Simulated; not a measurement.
# KRb2AsF6: normal modes

This session takes KRb2AsF6 and sets out to relax the cell and get the zone-centre phonons.

Program: an electronic-structure code. Level of theory: DFT PBEsol, scalar-relativistic, plane waves, PAW. These are calculated values, not measurements.

### 1 Starting point

It takes space group Fm-3m (No. 225, cubic). Conventional cell: a = 9.243 Å, b = 9.243 Å, c = 9.243 Å, α = 90.00°, β = 90.00°, γ = 90.00°. K (site symmetry m-3m) has 6 F at 2.55 Å as nearest neighbours. Rb (site symmetry -43m) is surrounded by 12 F at 3.28 Å. Around As (site symmetry m-3m) lie 6 F at 2.07 Å. Around F (site symmetry 4mm) lie 1 As at 2.07 Å and 1 K at 2.55 Å.

Structure file:

```
CELL_PARAMETERS angstrom
0.00000 4.62135 4.62135
4.62135 0.00000 4.62135
4.62135 4.62135 0.00000
ATOMIC_POSITIONS crystal
K 0.50000 0.50000 0.50000
Rb 0.75000 0.75000 0.75000
Rb 0.25000 0.25000 0.25000
As 0.00000 0.00000 0.00000
F 0.77573 0.22427 0.22427
F 0.22427 0.22427 0.77573
F 0.22427 0.77573 0.77573
F 0.22427 0.77573 0.22427
F 0.77573 0.22427 0.77573
F 0.77573 0.77573 0.22427
```

Source of the structure: the Materials Project (structure only).

### 2 Quick check of gap, pressure and forces

The input, input.yaml:

```yaml
crystal:
  lattice:
    - [0.0, 4.621346, 4.621346]
    - [4.621346, 0.0, 4.621346]
    - [4.621346, 4.621346, 0.0]
  atoms:
    - { symbol: K, position: [0.5, 0.5, 0.5] }
    - { symbol: Rb, position: [0.75, 0.75, 0.75] }
    - { symbol: Rb, position: [0.25, 0.25, 0.25] }
    - { symbol: As, position: [0.0, 0.0, 0.0] }
    - { symbol: F, position: [0.775729, 0.224271, 0.224271] }
    - { symbol: F, position: [0.224271, 0.224271, 0.775729] }
    - { symbol: F, position: [0.224271, 0.775729, 0.775729] }
    - { symbol: F, position: [0.224271, 0.775729, 0.224271] }
    - { symbol: F, position: [0.775729, 0.224271, 0.775729] }
    - { symbol: F, position: [0.775729, 0.775729, 0.224271] }
basis:
  ecutwfc: 420
kpoints:
  mp_grid: { grid: [4, 4, 4] }
hamiltonian:
  xc: pbesol
scf:
  occupations: { method: gaussian, width: 0.1 }
output:
  forces: true
  stress: true
  eigenvalues: true
```

On the command line:

```console
dft run input.yaml --threads 2 --pin off --max-ram 5120MiB --backend cpu --events-out ev --progress --plain --runs-dir out
```

Output, shortened:

```text
Warning: RAYON_NUM_THREADS=2 ignored (pool sized by the plan → 2); use --threads N
[...]
Pseudopotentials: kind: paw
Pseudopotential: K, paw, valence charge 9, recommended cutoff 420 eV (normal), K.paw
Pseudopotential: Rb, paw, valence charge 9, recommended cutoff 420 eV (normal), Rb.paw
Pseudopotential: As, paw, valence charge 15, recommended cutoff 420 eV (normal), As.paw
Pseudopotential: F, paw, valence charge 7, recommended cutoff 420 eV (normal), F.paw
Functional definition: PBEsol
[...]
Crystal: 10 atoms, lattice volume = 197.395 Å³
Basis set: ecut = 420 eV, 3839 PW (Γ), exchange–correlation on 90×90×90 points (8 copies of the dense FFT grid, shifted against one another)
Bands: 52, of which v1, the nominal top of the filled ones, is band 42 counted from 1 (41 counted from 0)
Symmetry: 48 space group operations
Space group: Fm-3m (ITA 225), of the structure as read, at distance tolerance 5.8e-5 Å
k-points: 8 of 64
[...]
SCF iter   1: F=—  HF=-17574.049898 eV  |F-HF|=—  |Δ(HF+E_count)|=         —  Δρ=1.16e-2  dr2=1.80e-1  ethr=1.77e-3  ⟨swp⟩=8.4  Hψ=1884  notcnv=0
[...]
SCF iter   7: F=-17574.001559 eV  HF=-17574.001558 eV  |F-HF|=2.49e-8  |Δ(HF+E_count)|=   3.92e-7  Δρ=3.13e-6  dr2=2.69e-8  ethr=1.19e-10  ⟨swp⟩=10.4  Hψ=1689  notcnv=0
[...]
SCF converged after 7 iterations
Free energy (F): -17574.001559 eV
[...]
E sigma→0 (E₀):  -17574.001559 eV
Fermi energy:    5.457562 eV
[...]
--- Forces (eV/Å), atoms counted from 1 ---
  atom   1  K      0.00000000    -0.00000000     0.00000000
  atom   2  Rb    -0.00000000    -0.00000000     0.00000000
  atom   3  Rb     0.00000000     0.00000000     0.00000000
  atom   4  As    -0.00000000     0.00000000     0.00000000
  atom   5  F     -0.16762283    -0.00000000     0.00000000
  atom   6  F      0.00000000    -0.00000000    -0.16762283
  atom   7  F      0.16762283     0.00000000     0.00000000
  atom   8  F      0.00000000    -0.16762283     0.00000000
[...]
--- Stress (GPa, compression-positive) ---
       -1.993599      -0.000000      -0.000000
        0.000000      -1.993599       0.000000
        0.000000       0.000000      -1.993599
  P = ⅓ Tr σ = -1.9936 GPa (-19.936 kbar)
--- Band table (eV; the first three rows and the last of 8) ---
[...]
```

Wall time 2.2 s (2 threads of Arm Neoverse V2, shared host); peak memory 0.5 GiB.

From the probe: pressure -2.0 GPa, largest force 0.17 eV/Å, gap on this mesh 4.49 eV.

### 3 Full relaxation

Changes to input.yaml since step 2:

```diff
@@ -23,3 +23,3 @@
 scf:
-  occupations: { method: gaussian, width: 0.1 }
+  occupations: { method: gaussian, width: 0.02 }
 output:
@@ -28 +28,6 @@
   eigenvalues: true
+relax:
+  adjacent_minimum: "off"
+  f_tol: 0.005
+  max_steps: 80
+  cell: { stress_tol: 0.05 }
```

On the command line:

```console
dft run input.yaml --threads 2 --pin off --max-ram 5120MiB --backend cpu --events-out ev --progress --plain --runs-dir out
```

Output:

```text
Warning: RAYON_NUM_THREADS=2 ignored (pool sized by the plan → 2); use --threads N
Engine: dft, aarch64-unknown-linux-gnu
[... 6 set-up lines as earlier in the session ...]
  exchange = pbesol_x
  correlation = pbesol_c
Crystal: 10 atoms, lattice volume = 197.395 Å³
Basis set: ecut = 420 eV, 3839 PW (Γ), exchange–correlation on 90×90×90 points (8 copies of the dense FFT grid, shifted against one another)
Bands: 52, of which v1, the nominal top of the filled ones, is band 42 counted from 1 (41 counted from 0)
[... 2 set-up lines as earlier in the session ...]
k-points: 8 of 64
Non-local potential: K, projectors of the file, l = 0: 3, l = 1: 2, l = 2: 2
Non-local potential: Rb, projectors of the file, l = 0: 3, l = 1: 2, l = 2: 2
Non-local potential: As, projectors of the file, l = 0: 2, l = 1: 2, l = 2: 3, l = 3: 1
Non-local potential: F, projectors of the file, l = 0: 2, l = 1: 2, l = 2: 1
PAW form: soft (Blöchl's): semilocal exchange-correlation on the pseudo side does not see the compensation charge
PAW frozen core: K, regenerated for the run's functional, and the local potential with it (the file was generated under x = pbe(κ = 0.804, μ = 0.2195149727645171), c = pbe(β = 0.06672455060314922))
PAW frozen core: Rb, regenerated for the run's functional, and the local potential with it (the file was generated under x = pbe(κ = 0.804, μ = 0.2195149727645171), c = pbe(β = 0.06672455060314922))
PAW frozen core: As, regenerated for the run's functional, and the local potential with it (the file was generated under x = pbe(κ = 0.804, μ = 0.2195149727645171), c = pbe(β = 0.06672455060314922))
PAW frozen core: F, regenerated for the run's functional, and the local potential with it (the file was generated under x = pbe(κ = 0.804, μ = 0.2195149727645171), c = pbe(β = 0.06672455060314922))
PAW one-centre angular grid: K, 110 points (default); XC on 64 Gauss nodes
PAW one-centre angular grid: Rb, 110 points (default); XC on 64 Gauss nodes
PAW one-centre angular grid: As, 590 points (default); XC on 64 Gauss nodes
PAW one-centre angular grid: F, 110 points (default); XC on 64 Gauss nodes
Initial density: superposition of atomic densities (neutral atoms: chi_scale 0, normalization atom), corrected by the library's trained network
Initial wavefunctions: pseudopotential atomic-orbital guess
Functional: x = pbesol(κ = 0.804, μ = 0.12345679012345678), c = pbesol(β = 0.046)
SCF iter   1: F=—  HF=-17574.049837 eV  |F-HF|=—  |Δ(HF+E_count)|=         —  Δρ=1.16e-2  dr2=1.81e-1  ethr=1.77e-3  ⟨swp⟩=7.9  Hψ=1877  notcnv=0  defer=1
preconditioner: auto → Resta (q_TF=auto, 2.366 Å⁻¹)  ε∞=3.1  [insulator: Δε(μ)=4.362 eV  Ē_g=14.974 eV  σ=0.020 eV  W_gap=1.00  n_scr=58 (ndim 8)  ℏωp=21.8 eV  f_vac=0.149  D(μ)=0.00/eV (n_scr^D=0)  ε∞_Penn≈3.1]
SCF iter   2: F=—  HF=-17574.003257 eV  |F-HF|=—  |Δ(HF+E_count)|=   4.66e-2  Δρ=3.28e-3  dr2=1.02e-2  ethr=2.15e-4  ⟨swp⟩=2.4  Hψ=796  notcnv=0  defer=39
SCF iter   3: F=—  HF=-17574.001064 eV  |F-HF|=—  |Δ(HF+E_count)|=   2.19e-3  Δρ=7.61e-4  dr2=1.03e-3  ethr=1.22e-5  ⟨swp⟩=2.0  Hψ=657  notcnv=0  defer=39
SCF iter   4: F=—  HF=-17574.001387 eV  |F-HF|=—  |Δ(HF+E_count)|=   3.23e-4  Δρ=1.96e-4  dr2=9.62e-5  ethr=1.22e-6  ⟨swp⟩=2.0  Hψ=739  notcnv=0  defer=39
SCF iter   5: F=—  HF=-17574.001548 eV  |F-HF|=—  |Δ(HF+E_count)|=   1.61e-4  Δρ=6.13e-5  dr2=9.28e-6  ethr=1.15e-7  ⟨swp⟩=2.0  Hψ=713  notcnv=0  defer=39
SCF iter   6: F=—  HF=-17574.001558 eV  |F-HF|=—  |Δ(HF+E_count)|=   9.96e-6  Δρ=1.41e-5  dr2=4.99e-7  ethr=1.10e-8  ⟨swp⟩=2.0  Hψ=563  notcnv=0  defer=39
SCF iter   7: F=-17574.001559 eV  HF=-17574.001558 eV  |F-HF|=2.25e-8  |Δ(HF+E_count)|=   3.95e-7  Δρ=3.06e-6  dr2=2.38e-8  ethr=1.19e-10  ⟨swp⟩=11.2  Hψ=1930  notcnv=0
SCF 1 converged in 7 iterations: F = -17574.001559 eV  dr2 = 2.38e-8
relax step   1: F+E_penalty+E_count = -17574.00155850 eV  Δ(F+E_penalty+E_count) = +0.000e0 eV  max|allowed force component| = 1.676e-1 eV/Å  Δτ_max = 0.0000 Å  P = -1.994 GPa  Ω = 197.395 Å³  (7 SCF iters, dr2 threshold 1.00e-7 eV, accepted)
Crystal: 10 atoms, lattice volume = 188.559 Å³
Basis set: ecut = 420 eV, 3695 PW (Γ), exchange–correlation on 90×90×90 points (8 copies of the dense FFT grid, shifted against one another)
Initial density: handed on by an earlier stage of this run
Initial wavefunctions: those handed on with the density
iter 1 solved again at ethr=3.93e-5 eV; its pass at ethr=3.10e-3 eV (dr2=3.30e-2 eV) is discarded
SCF iter   1: F=—  HF=-17574.088611 eV  |F-HF|=—  |Δ(HF+E_count)|=         —  Δρ=4.13e-3  dr2=3.36e-2  ethr=3.93e-5  ⟨swp⟩=2.4  Hψ=1821  notcnv=0
preconditioner: auto → Resta (q_TF=auto, 2.384 Å⁻¹)  ε∞=3.1  [insulator: Δε(μ)=4.454 eV  Ē_g=15.217 eV  σ=0.020 eV  W_gap=1.00  n_scr=50 (ndim 8)  ℏωp=22.3 eV  f_vac=0.123  D(μ)=0.00/eV (n_scr^D=0)  ε∞_Penn≈3.1]
SCF iter   2: F=—  HF=-17574.078878 eV  |F-HF|=—  |Δ(HF+E_count)|=   9.73e-3  Δρ=2.23e-3  dr2=6.16e-3  ethr=3.93e-5  ⟨swp⟩=3.1  Hψ=669  notcnv=0
SCF iter   3: F=—  HF=-17574.077061 eV  |F-HF|=—  |Δ(HF+E_count)|=   1.82e-3  Δρ=9.16e-4  dr2=2.03e-3  ethr=7.33e-6  ⟨swp⟩=2.9  Hψ=744  notcnv=0
SCF iter   4: F=—  HF=-17574.076243 eV  |F-HF|=—  |Δ(HF+E_count)|=   8.18e-4  Δρ=1.90e-4  dr2=5.67e-5  ethr=2.41e-6  ⟨swp⟩=2.0  Hψ=718  notcnv=0
SCF iter   5: F=—  HF=-17574.076396 eV  |F-HF|=—  |Δ(HF+E_count)|=   1.52e-4  Δρ=5.67e-5  dr2=4.72e-6  ethr=6.75e-8  ⟨swp⟩=2.0  Hψ=752  notcnv=0
SCF iter   6: F=-17574.076394 eV  HF=-17574.076392 eV  |F-HF|=1.15e-6  |Δ(HF+E_count)|=   3.17e-6  Δρ=2.33e-5  dr2=7.22e-7  ethr=1.19e-9  ⟨swp⟩=6.5  Hψ=1843  notcnv=0
SCF 2 converged in 6 iterations: F = -17574.076394 eV  dr2 = 7.22e-7
relax step   2: F+E_penalty+E_count = -17574.07639354 eV  Δ(F+E_penalty+E_count) = -7.484e-2 eV  max|allowed force component| = 8.919e-2 eV/Å  Δτ_max = 0.0145 Å  P = -0.273 GPa  Ω = 188.559 Å³  energy of the carried Pulay correction = +2.173e-2 eV  (6 SCF iters, dr2 threshold 1.00e-6 eV, accepted)
Crystal: 10 atoms, lattice volume = 188.171 Å³
iter 1 solved again at ethr=5.83e-7 eV; its pass at ethr=3.10e-3 eV (dr2=4.90e-4 eV) is discarded
SCF iter   1: F=—  HF=-17574.079048 eV  |F-HF|=—  |Δ(HF+E_count)|=         —  Δρ=9.35e-4  dr2=4.98e-4  ethr=5.83e-7  ⟨swp⟩=2.2  Hψ=1515  notcnv=0
preconditioner: auto → Resta (q_TF=auto, 2.385 Å⁻¹)  ε∞=3.1  [insulator: Δε(μ)=4.484 eV  Ē_g=15.298 eV  σ=0.020 eV  W_gap=1.00  n_scr=50 (ndim 8)  ℏωp=22.3 eV  f_vac=0.124  D(μ)=0.00/eV (n_scr^D=0)  ε∞_Penn≈3.1]
SCF iter   2: F=—  HF=-17574.078920 eV  |F-HF|=—  |Δ(HF+E_count)|=   1.28e-4  Δρ=4.69e-4  dr2=1.14e-4  ethr=5.83e-7  ⟨swp⟩=2.5  Hψ=756  notcnv=0
SCF iter   3: F=—  HF=-17574.078885 eV  |F-HF|=—  |Δ(HF+E_count)|=   3.51e-5  Δρ=1.28e-4  dr2=1.42e-5  ethr=1.35e-7  ⟨swp⟩=2.0  Hψ=616  notcnv=0
SCF iter   4: F=—  HF=-17574.078881 eV  |F-HF|=—  |Δ(HF+E_count)|=   3.80e-6  Δρ=2.35e-5  dr2=8.23e-7  ethr=1.69e-8  ⟨swp⟩=2.0  Hψ=737  notcnv=0
SCF iter   5: F=-17574.078881 eV  HF=-17574.078881 eV  |F-HF|=6.96e-8  |Δ(HF+E_count)|=   4.79e-9  Δρ=8.62e-6  dr2=1.51e-7  ethr=5.92e-10  ⟨swp⟩=6.2  Hψ=1668  notcnv=0
SCF 3 converged in 5 iterations: F = -17574.078881 eV  dr2 = 1.51e-7
relax step   3: F+E_penalty+E_count = -17574.07888118 eV  Δ(F+E_penalty+E_count) = -2.488e-3 eV  max|allowed force component| = 2.134e-2 eV/Å  Δτ_max = 0.0061 Å  P = +0.038 GPa  Ω = 188.171 Å³  energy of the carried Pulay correction = +2.270e-2 eV  (5 SCF iters, dr2 threshold 4.97e-7 eV, accepted)
[... 9 lines left out ...]
relax step   4: F+E_penalty+E_count = -17574.07907938 eV  Δ(F+E_penalty+E_count) = -1.982e-4 eV  max|allowed force component| = 2.679e-4 eV/Å  Δτ_max = 0.0014 Å  P = +0.001 GPa  Ω = 188.126 Å³  energy of the carried Pulay correction = +2.282e-2 eV  (5 SCF iters, dr2 threshold 2.85e-8 eV, accepted)
[... 11 lines left out ...]
relax step   5: F+E_penalty+E_count = -17574.06131919 eV  Δ(F+E_penalty+E_count) = +1.776e-2 eV  max|allowed force component| = 7.242e-4 eV/Å  Δτ_max = 0.0000 Å  P = -0.202 GPa  Ω = 188.126 Å³  stress off target by 2.02e-1 GPa  SCF on the basis re-selected at this cell (its energy is not comparable with the rows above)  (7 SCF iters)
[... 11 lines left out ...]
relax step   6: F+E_penalty+E_count = -17574.06468452 eV  Δ(F+E_penalty+E_count) = -3.365e-3 eV  max|allowed force component| = 4.330e-4 eV/Å  Δτ_max = 0.0024 Å  P = +0.017 GPa  Ω = 187.048 Å³  energy of the carried Pulay correction = +2.740e-3 eV  (6 SCF iters, dr2 threshold 1.02e-7 eV, accepted)
iter 1 solved again at ethr=3.48e-8 eV; its pass at ethr=3.10e-3 eV (dr2=2.92e-5 eV) is discarded
SCF iter   1: F=—  HF=-17574.062035 eV  |F-HF|=—  |Δ(HF+E_count)|=         —  Δρ=4.76e-5  dr2=6.22e-7  ethr=3.48e-8  ⟨swp⟩=4.0  Hψ=3148  notcnv=0
preconditioner: auto → Resta (q_TF=auto, 2.388 Å⁻¹)  ε∞=3.1  [insulator: Δε(μ)=4.495 eV  Ē_g=15.318 eV  σ=0.020 eV  W_gap=1.00  n_scr=50 (ndim 8)  ℏωp=22.4 eV  f_vac=0.122  D(μ)=0.00/eV (n_scr^D=0)  ε∞_Penn≈3.1]
SCF iter   2: F=—  HF=-17574.062186 eV  |F-HF|=—  |Δ(HF+E_count)|=   1.51e-4  Δρ=2.06e-5  dr2=1.91e-7  ethr=7.41e-10  ⟨swp⟩=2.0  Hψ=709  notcnv=0
SCF iter   3: F=—  HF=-17574.062186 eV  |F-HF|=—  |Δ(HF+E_count)|=   1.21e-7  Δρ=9.64e-6  dr2=2.35e-8  ethr=2.27e-10  ⟨swp⟩=2.0  Hψ=540  notcnv=0
SCF iter   4: F=—  HF=-17574.062186 eV  |F-HF|=—  |Δ(HF+E_count)|=   3.61e-8  Δρ=3.76e-7  dr2=3.11e-10  ethr=2.79e-11  ⟨swp⟩=2.0  Hψ=752  notcnv=0
SCF iter   5: F=-17574.062186 eV  HF=-17574.062186 eV  |F-HF|=7.28e-11  |Δ(HF+E_count)|=  1.46e-10  Δρ=1.62e-7  dr2=9.78e-11  ethr=1.00e-12  ⟨swp⟩=5.9  Hψ=1643  notcnv=0
SCF 7 converged in 5 iterations: F = -17574.062186 eV  dr2 = 9.78e-11
relax step   7: F+E_penalty+E_count = -17574.06218632 eV  Δ(F+E_penalty+E_count) = +2.498e-3 eV  max|allowed force component| = 4.112e-4 eV/Å  Δτ_max = 0.0000 Å  P = -0.000 GPa  Ω = 187.048 Å³  stress off target by 4.48e-4 GPa  SCF on the basis re-selected at this cell (its energy is not comparable with the rows above)  (5 SCF iters)
basis re-selected at this cell: Δ(F+E_penalty+E_count) = +2.498e-3 eV, ΔP = -0.017 GPa vs the last step (what re-selecting the basis moved, of the pressure what is left beyond the Pulay correction that the steps carried, after the strain that the cell walked since its last selection, with what the two solves' SCF thresholds leave and, on support functions, any second-order correction that the steps lacked; it is no measure of the basis error at this ecutwfc). This SCF's stress stands 4.48e-4 GPa from its target on what of the cell is left free (relax.cell.stress_tol is 5.00e-2 GPa) and its largest allowed force component is 4.11e-4 eV/Å (relax.f_tol is 5.00e-3 eV/Å): within both
SCF converged after 5 iterations
Free energy (F): -17574.062186 eV
Harris-Foulkes:  -17574.062186 eV  (|F-HF|=7.28e-11)
Internal energy: -17574.062186 eV  (E = F + TS)
E sigma→0 (E₀):  -17574.062186 eV
Fermi energy:    6.143629 eV
--- Per-component energies (eV) ---
  E_band       = -775.441524
  E_kinetic    = 1976.745991
  E_local      = -8078.736482  (includes V_loc(G=0)·N_el)
  E_nonlocal   = 136.614769
  E_hartree    = 3289.976411
  E_xc         = -944.411832
  E_vxc        = -1126.041608  (∫ρ·V_xc dr)
  E_paw        = -8851.386077  (= ΣΔE_a)
  E_vpaw       = -263.988901  (= ΣTr[D̂ρ^β])
  E_aug_tail   = 0.012271  (compensation charges beyond the density's cutoff)
  E_ewald      = -5104.453549
  E_core_change = 1.576311  (= ΣΔE_core)
  E_smearing   = -0.000000  (= −TS)
  E_closure    = -0.000000  (closes the sum)
  Σ components = -17574.062186   (vs F -17574.062186, Δ=0.00e0)
--- Forces (eV/Å), atoms counted from 1 ---
  atom   1  K      0.00000000    -0.00000000     0.00000000
  atom   2  Rb    -0.00000000     0.00000000    -0.00000000
  atom   3  Rb    -0.00000000     0.00000000     0.00000000
  atom   4  As    -0.00000000     0.00000000    -0.00000000
  atom   5  F      0.00041120     0.00000000     0.00000000
  atom   6  F      0.00000000     0.00000000     0.00041120
  atom   7  F     -0.00041120     0.00000000    -0.00000000
  atom   8  F      0.00000000     0.00041120     0.00000000
  atom   9  F     -0.00000000    -0.00041120     0.00000000
  atom  10  F      0.00000000    -0.00000000    -0.00041120
  max |Σ_I F_I| component: 3.11e-18 eV/Å
--- Stress (GPa, compression-positive) ---
       -0.000448      -0.000000      -0.000000
       -0.000000      -0.000448      -0.000000
       -0.000000      -0.000000      -0.000448
  P = ⅓ Tr σ = -0.0004 GPa (-0.004 kbar)
--- Band table (eV; the first three rows and the last of 8) ---
  k-point 0: bands = ["-31.9064", "-31.9064", "-31.8937", "-31.8937", "-31.8937", "-23.6485", "-21.5886", "-21.5621", "-18.4011", "-17.9972", "-17.9972", "-17.9972", "-17.7724", "-17.7724", "-7.3327", "-7.3327", "-7.3327", "-6.1602", "-5.7924", "-5.7924", "-5.7924", "-5.6426", "-5.6426", "-5.6426", "-1.2644", "-1.2644", "-1.2644", "0.1422", "0.1422", "0.1422", "0.1979", "0.1979", "0.8367", "0.8367", "0.8367", "0.9183", "0.9183", "0.9183", "1.2574", "1.2574", "1.2574", "3.4111", "8.4318", "8.8385", "8.8385", "8.8385", "10.3633", "10.3633", "11.8601", "11.8601", "11.8601", "12.2688"]
  k-point 1: bands = ["-31.9064", "-31.9064", "-31.8937", "-31.8937", "-31.8937", "-23.6479", "-21.5838", "-21.5650", "-18.4228", "-17.9860", "-17.9860", "-17.9812", "-17.7851", "-17.7851", "-7.4357", "-7.3193", "-7.3193", "-5.9878", "-5.7610", "-5.7610", "-5.7275", "-5.6545", "-5.6545", "-5.6367", "-1.4269", "-1.3706", "-1.3706", "0.0866", "0.1712", "0.1712", "0.3290", "0.3290", "0.7039", "0.7559", "0.7559", "0.8735", "0.8992", "0.8992", "1.1982", "1.1982", "1.2177", "3.6635", "8.3910", "8.9282", "8.9282", "9.3564", "10.7209", "10.7209", "11.5680", "11.8631", "11.8631", "12.0063"]
  k-point 2: bands = ["-31.9064", "-31.9064", "-31.8937", "-31.8937", "-31.8937", "-23.6473", "-21.5738", "-21.5730", "-18.4431", "-17.9731", "-17.9731", "-17.9665", "-17.7995", "-17.7995", "-7.5209", "-7.3058", "-7.3058", "-5.8354", "-5.7038", "-5.7038", "-5.6920", "-5.6920", "-5.6543", "-5.6281", "-1.5980", "-1.4651", "-1.4651", "0.0447", "0.2099", "0.2099", "0.4655", "0.4655", "0.5036", "0.6577", "0.6577", "0.8721", "0.8721", "0.9218", "1.1388", "1.1388", "1.1663", "3.8964", "8.3966", "9.0183", "9.0183", "10.2052", "10.7605", "11.4146", "11.4146", "11.5787", "11.5787", "11.9542"]
  k-point 7: bands = ["-31.9064", "-31.9064", "-31.8937", "-31.8937", "-31.8937", "-23.6469", "-21.5727", "-21.5727", "-18.4334", "-17.9980", "-17.9980", "-17.9733", "-17.7893", "-17.7691", "-7.3891", "-7.3189", "-7.3189", "-6.0331", "-5.7319", "-5.6925", "-5.6792", "-5.6792", "-5.6106", "-5.6049", "-1.5215", "-1.2908", "-1.2908", "0.0389", "0.0389", "0.0951", "0.2769", "0.3706", "0.7371", "0.7371", "0.7569", "0.7569", "0.7860", "0.7949", "0.9862", "1.1510", "1.1510", "3.7595", "8.9869", "9.0679", "9.0679", "10.6704", "10.6704", "11.0169", "11.6392", "11.6392", "11.8268", "12.0131"]
--- Relaxed structure (5 steps of the walk, 5 accepted, 2 SCFs on fresh bases) ---
  F+E_penalty+E_count = -17574.06218632 eV   max|allowed force component| = 4.112e-4 eV/Å   (the final SCF, on the basis selected at the relaxed cell)
  cell:  # Å, volume = 187.0476 Å³
    - [-2.993531069326159e-34, 4.539144949715861, 4.539144949715861]
    - [4.539144949715861, 2.292917414803016e-34, 4.539144949715861]
    - [4.539144949715861, 4.539144949715861, -4.4584505287836404e-35]
  atoms:
    - { symbol: K, position: [0.49999999999999994, 0.49999999999999994, 0.49999999999999994] }
    - { symbol: Rb, position: [0.75, 0.75, 0.75] }
    - { symbol: Rb, position: [0.24999999999999997, 0.24999999999999997, 0.24999999999999997] }
    - { symbol: As, position: [-1.571869874199614e-19, 1.6422521073727394e-20, 7.742045649042894e-20] }
    - { symbol: F, position: [0.7744097055867534, 0.22559029441324646, 0.22559029441324646] }
    - { symbol: F, position: [0.22559029441324646, 0.22559029441324646, 0.7744097055867534] }
    - { symbol: F, position: [0.22559029441324652, 0.7744097055867534, 0.7744097055867534] }
    - { symbol: F, position: [0.22559029441324646, 0.7744097055867534, 0.22559029441324646] }
    - { symbol: F, position: [0.7744097055867534, 0.22559029441324652, 0.7744097055867534] }
    - { symbol: F, position: [0.7744097055867534, 0.7744097055867534, 0.22559029441324652] }
```

Wall time 17 s (2 threads of Arm Neoverse V2, shared host); peak memory 0.52 GiB.

Relaxation path:

```
step  energy from step 1 (eV/cell)  largest force component (eV/Å)  pressure (GPa)  volume (Å³)
   1                        0.0000                          0.1676           -1.99       197.39
   2                       -0.0748                          0.0892           -0.27       188.56
   3                       -0.0773                          0.0213            0.04       188.17
   4                       -0.0775                          0.0003            0.00       188.13
   5                       -0.0598                          0.0007           -0.20       188.13
   6                       -0.0631                          0.0004            0.02       187.05
   7                       -0.0606                          0.0004            0.00       187.05
```

Step 1 is the start. Steps 5, 7 each repeat the geometry before them on a plane-wave basis chosen anew, so the energy can jump there without any move.

Lengths and angles in the start's conventional setting:

|  | before | after | change |
| --- | --- | --- | --- |
| a (Å) | 9.243 | 9.078 | -1.8 % |
| b (Å) | 9.243 | 9.078 | -1.8 % |
| c (Å) | 9.243 | 9.078 | -1.8 % |
| volume (Å³/atom) | 19.74 | 18.70 | -5.2 % |
| shortest distance (Å) | 2.073 | 2.048 | -1.2 % |
| space group (0.01 Å) | Fm-3m | Fm-3m | same |

Forces and stress were held to the start's 48 operations: a distortion of lower symmetry was not tested.

[end of part 1 of 2]
